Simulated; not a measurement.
# YSbS5: from a guess to a relaxed structure

Aim: relax a trial structure of YSbS5 and see where it ends.

Program: an electronic-structure code. Level of theory: DFT PBE, scalar-relativistic, plane waves, PAW. These are calculated values, not measurements.

### Step 1. The structure to begin with

Symmetry: P4/mmm, No. 123, tetragonal system. The conventional cell has a = 4.456 Å, b = 4.456 Å, c = 8.003 Å, α = 90.00°, β = 90.00°, γ = 90.00°. Y (site symmetry 4/mmm) is surrounded by 8 S at 2.76 Å. Sb (site symmetry 4/mmm) has 12 S at 3.15 to 3.26 Å as nearest neighbours. S (site symmetry 4/mmm) is surrounded by 4 Sb at 3.15 Å. 

Structure file:

```
Y Sb S
1.0
     4.45567    0.00000    0.00000
     0.00000    4.45567    0.00000
     0.00000    0.00000    8.00288
Y Sb S
1 1 5
Direct
  0.00000 0.00000 0.50000
  0.50000 0.50000 0.00000
  0.00000 0.00000 0.00000
  0.50000 0.00000 0.70299
  0.00000 0.50000 0.70299
  0.50000 0.00000 0.29701
  0.00000 0.50000 0.29701
```

The cell is invented: species swapped into a database cell of AgPPt5 (P4/mmm, No. 123), with Sb on the Ag sites, Y on the P sites and S on the Pt sites. The dimensions are guesses.

### Step 2. A first look at the guess

The input, input.yaml:

```yaml
crystal:
  lattice:
    - [4.45566924, 0.0, 0.0]
    - [0.0, 4.45566924, 0.0]
    - [0.0, 0.0, 8.00287527]
  atoms:
    - { symbol: "Y", position: [0.0, 0.0, 0.5] }
    - { symbol: Sb, position: [0.5, 0.5, 0.0] }
    - { symbol: S, position: [0.0, 0.0, 0.0] }
    - { symbol: S, position: [0.5, 0.0, 0.70299399] }
    - { symbol: S, position: [0.0, 0.5, 0.70299399] }
    - { symbol: S, position: [0.5, 0.0, 0.29700601] }
    - { symbol: S, position: [0.0, 0.5, 0.29700601] }
basis:
  ecutwfc: 420
kpoints:
  mp_grid: { grid: [4, 4, 2] }
hamiltonian:
  xc: pbe
scf:
  occupations: { method: gaussian, width: 0.1 }
  lower_state_search: "off"
output:
  forces: true
  stress: true
  eigenvalues: true
```

Run with:

```console
$ dft run input.yaml --threads 1 --pin off --max-ram 2048MiB --backend cpu --events-out ev --progress --plain --runs-dir out
```

What it wrote, shortened:

```text
Warning: RAYON_NUM_THREADS=1 ignored (pool sized by the plan → 1); use --threads N
[...]
Pseudopotentials: kind: paw
Pseudopotential: Y, paw, valence charge 11, recommended cutoff 420 eV (normal), Y.paw
Pseudopotential: Sb, paw, valence charge 15, recommended cutoff 420 eV (normal), Sb.paw
Pseudopotential: S, paw, valence charge 6, recommended cutoff 420 eV (normal), S.paw
Functional definition: PBE
[...]
Crystal: 7 atoms, lattice volume = 158.881 Å³
Basis set: ecut = 420 eV, 3123 PW (Γ), exchange–correlation on 60×60×108 points (8 copies of the dense FFT grid, shifted against one another)
Bands: 35, of which v1, the nominal top of the filled ones, is band 28 counted from 1 (27 counted from 0)
Symmetry: 16 space group operations
[...]
Free energy (F): -14844.063016 eV
[...]
E sigma→0 (E₀):  -14844.046338 eV
Entropy (-TS):   -0.033355 eV (-4.765 meV/atom)
Fermi energy:    6.987071 eV
[...]
--- Forces (eV/Å), atoms counted from 1 ---
  atom   1  Y      0.00000000     0.00000000     0.00000000
  atom   2  Sb     0.00000000    -0.00000000    -0.00000000
  atom   3  S      0.00000000     0.00000000     0.00000000
  atom   4  S     -0.00000000     0.00000000     0.53922039
  atom   5  S     -0.00000000     0.00000000     0.53922039
  atom   6  S      0.00000000     0.00000000    -0.53922039
  atom   7  S      0.00000000     0.00000000    -0.53922039
[...]
--- Stress (GPa, compression-positive) ---
       -3.504763      -0.000000       0.000000
       -0.000000      -3.504763      -0.000000
        0.000000      -0.000000      -2.049794
  P = ⅓ Tr σ = -3.0198 GPa (-30.198 kbar)
--- Band table (eV; the first three rows and the last of 12) ---
[...]
```

Wall time 4.5 s (1 thread of Intel Xeon Platinum 8259CL at 2.50GHz (Skylake/Cascade Lake), shared host); peak memory 0.47 GiB.

Read-out: pressure -3.0 GPa, largest force 0.54 eV/Å, gap on this mesh none (metal). A guess like this is first relaxed loosely on the coarse mesh.

[end of part 1 of 4]
